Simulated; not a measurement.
# Hf2SiOF2: one candidate of a structure search, part 4 of 4

Aim: relax a trial structure of Hf2SiOF2 and see where it ends.

DFT PBE, scalar-relativistic, plane waves, PAW. Earlier steps stand in the parts before.

### 5 The same system, input altered

Contents of input.yaml:

```yaml
crystal:
  lattice:
    - [3.9190148312, 0.0, 0.0]
    - [0.0, 3.9190148312, 0.0]
    - [0.0, 0.0, 5.7199944648]
  atoms:
    - { symbol: Hf, position: [0.5, 0.5, 0.7425982268], spin: 2.0 }
    - { symbol: Hf, position: [0.5, 0.5, 0.2574017732] }
    - { symbol: Si, position: [0.0, 0.0, 0.5] }
    - { symbol: O, position: [0.0, 0.0, 0.0] }
    - { symbol: F, position: [0.5, 0.0, 0.0] }
    - { symbol: F, position: [0.0, 0.5, 0.0] }
basis:
  ecutwfc: 420
kpoints:
  mp_grid: { grid: [10, 10, 8] }
hamiltonian:
  xc: pbe
scf:
  occupations: { method: gaussian, width: 0.1 }
  max_iter: 80
output:
  forces: true
  eigenvalues: true
  stress: true
```

Command:

```bash
$ dft run input.yaml --threads 1 --pin off --max-ram 2560MiB --backend cpu --events-out ev --progress --plain --runs-dir out
```

Output:

```text
Error: inconsistent input (magnetization.spin_polarized): false but per-atom `spin:`, `per_species`, `initial_magnetization`, `magnetic_field`, or `spin_locking` is set
```

Run time: 0.05 s. Hardware: 1 thread of Intel Xeon at 2.50GHz (Skylake/Cascade Lake), shared host; peak memory 0.037 GiB.

### 6 Reading the log

Nothing was computed: the input was turned down at the start. It says: «inconsistent input (magnetization.spin_polarized): false but per-atom `spin:`, `per_species`, `initial_magnetization`, `magnetic_field`, or `spin_locking` is set»

Moments need two spin channels, and the input asks for one.

What to do: make the spin settings agree.

### 7 Outcome

This closing draws on all 4 parts. Changes of volume or cell count from the first structure of part 1.

| quantity | value |
| --- | --- |
| symmetry at the end (tolerance 0.05 Å) | space group P4/mmm (No. 123) |
| conventional cell | a = 3.919 Å, b = 3.919 Å, c = 5.720 Å, α = 90.00°, β = 90.00°, γ = 90.00° |
| volume | 14.64 Å³/atom |
| energy over the elements (uncorrected; H, N, O, F and Cl as molecules) | -0.37 eV/atom |
| gap on the mesh | none (metal) |

The space group P4/mmm (No. 123) is kept, and the volume per atom grows by 16.6 % from the first guess. It lies below the elements, which doesn't yet make it stable: competing phases were not computed in this session. No finished test with a distortion of lower symmetry is shown, so the end may be a saddle point. Spin-orbit coupling is left out for Hf.
